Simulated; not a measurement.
# RbB2Ru: what a guessed cell relaxes into, part 2 of 2

The task: take a trial cell of RbB2Ru to zero force and stress.

DFT PBE, scalar-relativistic, plane waves, PAW. The steps go on from the part before.

## 4. Another rough relaxation

The end of the coarse run is made exact in the group found at a tolerance of 0.06 Å and reduced to its primitive cell.

Contents of input.yaml:

```yaml
crystal:
  lattice:
    - [3.4218788382, 0.0, 0.0]
    - [0.0, 3.4218788382, 0.0]
    - [0.0, 0.0, 4.9282499775]
  atoms:
    - { symbol: Rb, position: [0.5, 0.5, 0.5] }
    - { symbol: B, position: [0.0, 0.0, 0.5] }
    - { symbol: B, position: [0.5, 0.5, 0.0] }
    - { symbol: Ru, position: [0.0, 0.0, 0.0] }
basis:
  ecutwfc: 420
kpoints:
  mp_grid: { grid: [6, 6, 4] }
hamiltonian:
  xc: pbe
scf:
  occupations: { method: gaussian, width: 0.1 }
  lower_state_search: "off"
output:
  forces: true
  stress: true
  eigenvalues: true
relax:
  adjacent_minimum: "off"
  f_tol: 0.04
  max_steps: 70
  cell: { stress_tol: 0.4 }
```

Command:

```bash
dft run input.yaml --threads 1 --pin off --max-ram 2560MiB --backend cpu --events-out ev --progress --plain --runs-dir out
```

Output, shortened:

```text
Warning: RAYON_NUM_THREADS=1 ignored (pool sized by the plan → 1); use --threads N
[...]
Pseudopotentials: kind: paw
Pseudopotential: Rb, paw, valence charge 9, recommended cutoff 420 eV (normal), Rb.paw
Pseudopotential: B, paw, valence charge 3, recommended cutoff 420 eV (normal), B.paw
Pseudopotential: Ru, paw, valence charge 16, recommended cutoff 420 eV (normal), Ru.paw
Functional definition: PBE
[...]
Crystal: 4 atoms, lattice volume = 57.706 Å³
Basis set: ecut = 420 eV, 1109 PW (Γ), exchange–correlation on 48×48×72 points (8 copies of the dense FFT grid, shifted against one another)
Bands: 20, of which v1, the nominal top of the filled ones, is band 16 counted from 1 (15 counted from 0)
Symmetry: 16 space group operations
Space group: P4/mmm (ITA 123), of the structure as read, at distance tolerance 3.9e-5 Å
k-points: 30 of 144
[...]
        0.000000      -0.000000       0.071636
  P = ⅓ Tr σ = 0.0397 GPa (0.397 kbar)
--- Band table (eV; the first three rows and the last of 30) ---
  k-point 0: bands = ["-60.7507", "-30.7831", "-30.7831", "-30.5263", "-15.3033", "-0.1024", "0.7928", "0.7928", "3.5537", "5.3385", "9.1680", "10.7179", "10.7727", "10.7727", "11.6612", "12.4118", "13.2386", "13.2386", "14.9265", "14.9265"]
[...]
--- Relaxed structure (3 steps of the walk, 3 accepted, 1 SCFs on fresh bases) ---
  F+E_penalty+E_count = -9450.18150754 eV   max|allowed force component| = 1.962e-29 eV/Å   (the final SCF, on the basis selected at the relaxed cell)
  cell:  # Å, volume = 58.0439 Å³
    - [3.443531067932532, 0.0, 0.0]
    - [0.0, 3.443531067932532, 0.0]
    - [0.0, 0.0, 4.894955827003305]
  atoms:
    - { symbol: Rb, position: [0.49999999999999994, 0.49999999999999994, 0.5] }
    - { symbol: B, position: [-6.155933556611862e-36, 1.7588381590319605e-36, 0.5] }
    - { symbol: B, position: [0.49999999999999994, 0.49999999999999994, 0.0] }
    - { symbol: Ru, position: [5.012688753241087e-35, 1.7588381590319605e-36, 0.0] }
```

Run time: 6.8 s. Hardware: 1 thread of Arm Neoverse V2, shared host; peak memory 0.34 GiB.

The steps of the relaxation:

| step | energy from step 1 (eV/cell) | largest force component (eV/Å) | pressure (GPa) | volume (Å³) |
| --- | --- | --- | --- | --- |
| 1 | 0.0000 | 0.0000 | 0.37 | 57.71 |
| 2 | -0.0010 | 0.0000 | 0.05 | 57.95 |
| 3 | -0.0017 | 0.0000 | 0.04 | 58.04 |
| 4 | -0.0019 | 0.0000 | 0.04 | 58.04 |

Step 1 is the start. Step 4 repeats the geometry before it on a plane-wave basis chosen anew for that cell, so its energy need not be comparable with the rows above.

|  | before | after | change |
| --- | --- | --- | --- |
| a (Å) | 3.422 | 3.444 | +0.6 % |
| b (Å) | 3.422 | 3.444 | +0.6 % |
| c (Å) | 4.928 | 4.895 | -0.7 % |
| volume (Å³/atom) | 14.43 | 14.51 | +0.6 % |
| shortest distance (Å) | 2.420 | 2.435 | +0.6 % |
| space group (0.01 Å) | P4/mmm | P4/mmm | same |

Forces and stress were held to the start's 16 operations: a distortion of lower symmetry was not tested.

## 5. Spin check on a coarse mesh

Contents of input.yaml:

```yaml
crystal:
  lattice:
    - [3.4435310679, 0.0, 0.0]
    - [0.0, 3.4435310679, 0.0]
    - [0.0, 0.0, 4.894955827]
  atoms:
    - { symbol: Rb, position: [0.5, 0.5, 0.5] }
    - { symbol: B, position: [0.0, 0.0, 0.5] }
    - { symbol: B, position: [0.5, 0.5, 0.0] }
    - { symbol: Ru, position: [0.0, 0.0, 0.0], spin: 1.0 }
basis:
  ecutwfc: 420
kpoints:
  mp_grid: { grid: [6, 6, 4] }
hamiltonian:
  xc: pbe
scf:
  occupations: { method: gaussian, width: 0.1 }
  lower_state_search: "off"
output:
  forces: true
  stress: true
  eigenvalues: true
  populations: true
magnetization:
  spin_polarized: true
```

Command:

```bash
dft run input.yaml --threads 1 --pin off --max-ram 2560MiB --backend cpu --events-out ev --progress --plain --runs-dir out
```

Output, shortened:

```text
[...]
SCF converged after 17 iterations
Magnetization: 0.6205 μB (15.8102 up, 15.1898 down)
Absolute magnetization: 0.6556 μB (∫|ρ↑−ρ↓|, with the PAW one-centre terms)
Spin contamination: 0.0250 ħ² per cell (⟨S²⟩ above its minimum at these occupations)
Per-site moments (μB) at R_I (Å): [(0.003906987256426384, 1.0044144698521906), (0.009879795375124664, 1.0044144698521906), (0.03386851082049427, 1.0044144698521906), (0.4832672982632485, 1.0044144698521906)]
Free energy (F): -9450.217760 eV
[...]
E sigma→0 (E₀):  -9450.209761 eV
Entropy (-TS):   -0.016000 eV (-4.000 meV/atom)
Fermi energy:    11.767822 eV
[...]
--- Forces (eV/Å), atoms counted from 1 ---
  atom   1  Rb    -0.00000000    -0.00000000     0.00000000
  atom   2  B     -0.00000000     0.00000000     0.00000000
  atom   3  B      0.00000000     0.00000000     0.00000000
  atom   4  Ru    -0.00000000     0.00000000     0.00000000
[...]
--- Stress (GPa, compression-positive) ---
        0.849565       0.000000       0.000000
        0.000000       0.849565       0.000000
        0.000000       0.000000      -0.074221
  P = ⅓ Tr σ = 0.5416 GPa (5.416 kbar)
--- Band table (eV; the first three rows and the last of 60) ---
  k-point 0 ↑: bands = ["-60.9207", "-30.9912", "-30.9912", "-30.6548", "-15.3231", "-0.1300", "0.7713", "0.7713", "3.5316", "5.2832", "8.8806", "10.6326", "10.6714", "10.6714", "11.6512", "12.2466", "13.2436", "13.2436", "14.8815", "14.8815"]
[...]
--- Löwdin populations: 4 sites ---
  site symbol       q [e]    m [muB]
     0     Rb      7.8168    -0.0039
     1      B      3.7936     0.0194
     2      B      3.5885     0.0535
     3     Ru     15.5791     0.5457
  spilling = 0.007159 (of n_electrons = 31.000000)
```

It took 6.2 s on 1 thread of Arm Neoverse V2, shared host; peak memory 0.35 GiB.

Site by site:

| atom | moment in the atom's sphere (μB) | Löwdin electrons |
| --- | --- | --- |
| Rb1 | 0.00 | 7.82 |
| B2 | 0.01 | 3.79 |
| B3 | 0.03 | 3.59 |
| Ru4 | 0.48 | 15.58 |

The Löwdin counts miss 0.22 of the 31 electrons, which the atomic orbitals do not span, so they are no charges.

The same cell is solved with trial moments on Ru. The largest site moment that stays is 0.48 μB and the cell's total 0.62 μB. The workflow keeps spin only above 0.25 μB on a site, so spin is kept from here on.

## 6. Relaxation on the finer mesh

The end of the coarse run is made exact in the group found at a tolerance of 0.06 Å and reduced to its primitive cell.

Contents of input.yaml:

```yaml
crystal:
  lattice:
    - [3.4435310679, 0.0, 0.0]
    - [0.0, 3.4435310679, 0.0]
    - [0.0, 0.0, 4.894955827]
  atoms:
    - { symbol: Rb, position: [0.5, 0.5, 0.5] }
    - { symbol: B, position: [0.0, 0.0, 0.5] }
    - { symbol: B, position: [0.5, 0.5, 0.0] }
    - { symbol: Ru, position: [0.0, 0.0, 0.0], spin: 0.53 }
basis:
  ecutwfc: 420
kpoints:
  mp_grid: { grid: [14, 14, 10] }
hamiltonian:
  xc: pbe
scf:
  occupations: { method: gaussian, width: 0.1 }
output:
  forces: true
  stress: true
  eigenvalues: true
  populations: true
magnetization:
  spin_polarized: true
relax:
  adjacent_minimum: "off"
  f_tol: 0.01
  max_steps: 80
  cell: { stress_tol: 0.05 }
```

Command:

```bash
dft run input.yaml --threads 1 --pin off --max-ram 2560MiB --backend cpu --events-out ev --progress --plain --runs-dir out
```

Output, shortened:

```text
Warning: RAYON_NUM_THREADS=1 ignored (pool sized by the plan → 1); use --threads N
[...]
[... 5 set-up lines as earlier in the session ...]
[...]
Crystal: 4 atoms, lattice volume = 58.044 Å³
Basis set: ecut = 420 eV, 1125 PW (Γ), exchange–correlation on 48×48×72 points (8 copies of the dense FFT grid, shifted against one another)
Bands: 20, of which v1, the nominal top of the filled ones, is band 16 counted from 1 (15 counted from 0)
[... 2 set-up lines as earlier in the session ...]
[...]
--- Relaxed structure (3 steps of the walk, 3 accepted, 1 SCFs on fresh bases) ---
  F+E_penalty+E_count = -9450.26257247 eV   max|allowed force component| = 1.270e-30 eV/Å   (the final SCF, on the basis selected at the relaxed cell)
  cell:  # Å, volume = 58.3835 Å³
    - [3.4490868958225698, 1.0705466065466558e-35, 0.0]
    - [1.0705466065466558e-35, 3.4490868958225698, 0.0]
    - [0.0, 0.0, 4.907741291758468]
  atoms:
    - { symbol: Rb, position: [0.5, 0.5, 0.49999999999999994] }
    - { symbol: B, position: [1.222506508834718e-37, 2.709569400035064e-38, 0.49999999999999994] }
    - { symbol: B, position: [0.5, 0.5, 0.0] }
    - { symbol: Ru, position: [1.4273243532468172e-37, 2.709569400035064e-38, 0.0] }
--- Löwdin populations: 4 sites ---
  site symbol       q [e]    m [muB]
     0     Rb      7.8234    -0.0060
     1      B      3.7914    -0.0545
     2      B      3.5847    -0.0012
     3     Ru     15.5815     0.5507
  spilling = 0.007067 (of n_electrons = 31.000000)
```

Wall time 1.9 min (1 thread of Arm Neoverse V2, shared host); peak memory 0.64 GiB.

Relaxation path:

```csv
step,E - E(step 1) (eV/cell),largest force component (eV/Å),pressure (GPa),volume (Å³)
1,0.0000,0.0000,0.50,58.04
2,-0.0004,0.0000,-0.06,58.42
3,-0.0004,0.0000,0.00,58.38
4,-0.0005,0.0000,0.00,58.38
```

Step 1 is the start. Step 4 repeats the geometry before it on a plane-wave basis chosen anew for that cell, so its energy need not be comparable with the rows above.

|  | before | after | change |
| --- | --- | --- | --- |
| a (Å) | 3.444 | 3.449 | +0.2 % |
| b (Å) | 3.444 | 3.449 | +0.2 % |
| c (Å) | 4.895 | 4.908 | +0.3 % |
| volume (Å³/atom) | 14.51 | 14.60 | +0.6 % |
| shortest distance (Å) | 2.435 | 2.439 | +0.2 % |
| space group (0.01 Å) | P4/mmm | P4/mmm | same |

Forces and stress were held to the start's 16 operations: a distortion of lower symmetry was not tested.

By site:

| atom | moment in the atom's sphere (μB) | Löwdin electrons |
| --- | --- | --- |
| Rb1 | -0.01 | 7.82 |
| B2 | -0.04 | 3.79 |
| B3 | 0.00 | 3.58 |
| Ru4 | 0.49 | 15.58 |

The Löwdin counts miss 0.22 of the 31 electrons, which the atomic orbitals do not span, so they are no charges.

## 7. A run with other settings

Contents of input.yaml:

```yaml
crystal:
  lattice:
    - [3.4490868958, 0.0, 0.0]
    - [0.0, 3.4490868958, 0.0]
    - [0.0, 0.0, 4.9077412918]
  atoms:
    - { symbol: Rb, position: [0.5, 0.5, 0.5] }
    - { symbol: B, position: [0.0, 0.0, 0.5] }
    - { symbol: B, position: [0.5, 0.5, 0.0] }
    - { symbol: Ru, position: [0.0, 0.0, 0.0], spin: 0.53 }
basis:
  ecutwfc: 420
kpoints:
  mp_grid: { grid: [14, 14, 10] }
hamiltonian:
  xc: pbe
scf:
  occupations: { method: gaussian, width: 0.1 }
  mixing: { algorithm: anderson, beta: 1.5, ndim: 1, preconditioner: none }
  max_iter: 75
output:
  forces: true
  eigenvalues: true
  stress: true
magnetization:
  spin_polarized: true
```

Command:

```bash
dft run input.yaml --threads 1 --pin off --max-ram 2560MiB --backend cpu --events-out ev --progress --plain --runs-dir out
```

Output:

```text
Error: invalid value for `scf.mixing.beta`: must be finite and in (0, 1]; got 1.5
```

Run time: 0.02 s. Hardware: 1 thread of Arm Neoverse V2, shared host; peak memory 0.031 GiB.

## 8. Diagnosis

The program refused the input before any cycle. It says: «invalid value for `scf.mixing.beta`: must be finite and in (0, 1]; got 1.5»

In the input, scf.mixing.beta is 1.5. The program checks this value's range before starting, and it fails the check.

Remedy: delete scf.mixing.beta (the default then holds).

## 9. What came out

This closing draws on all 2 parts. Changes of volume or cell count from the first structure of part 1.

```
                              quantity                                                                      value
symmetry at the end (tolerance 0.05 Å)                                               space group P4/mmm (No. 123)
                     conventional cell  a = 3.449 Å, b = 3.449 Å, c = 4.908 Å, α = 90.00°, β = 90.00°, γ = 90.00°
                                volume                                                              14.60 Å³/atom
              energy over the elements                                                              +1.90 eV/atom
                       gap on the mesh                                                               none (metal)
                          total moment                                                               0.49 μB/cell
```

What this shows: The space group P4/mmm (No. 123) is kept, and the volume per atom shrinks by 19.4 % from the first guess. The formation energy is positive, so the separate elements lie lower. No finished test with a distortion of lower symmetry is shown, so the end may be a saddle point. Other magnetic orders were not searched.
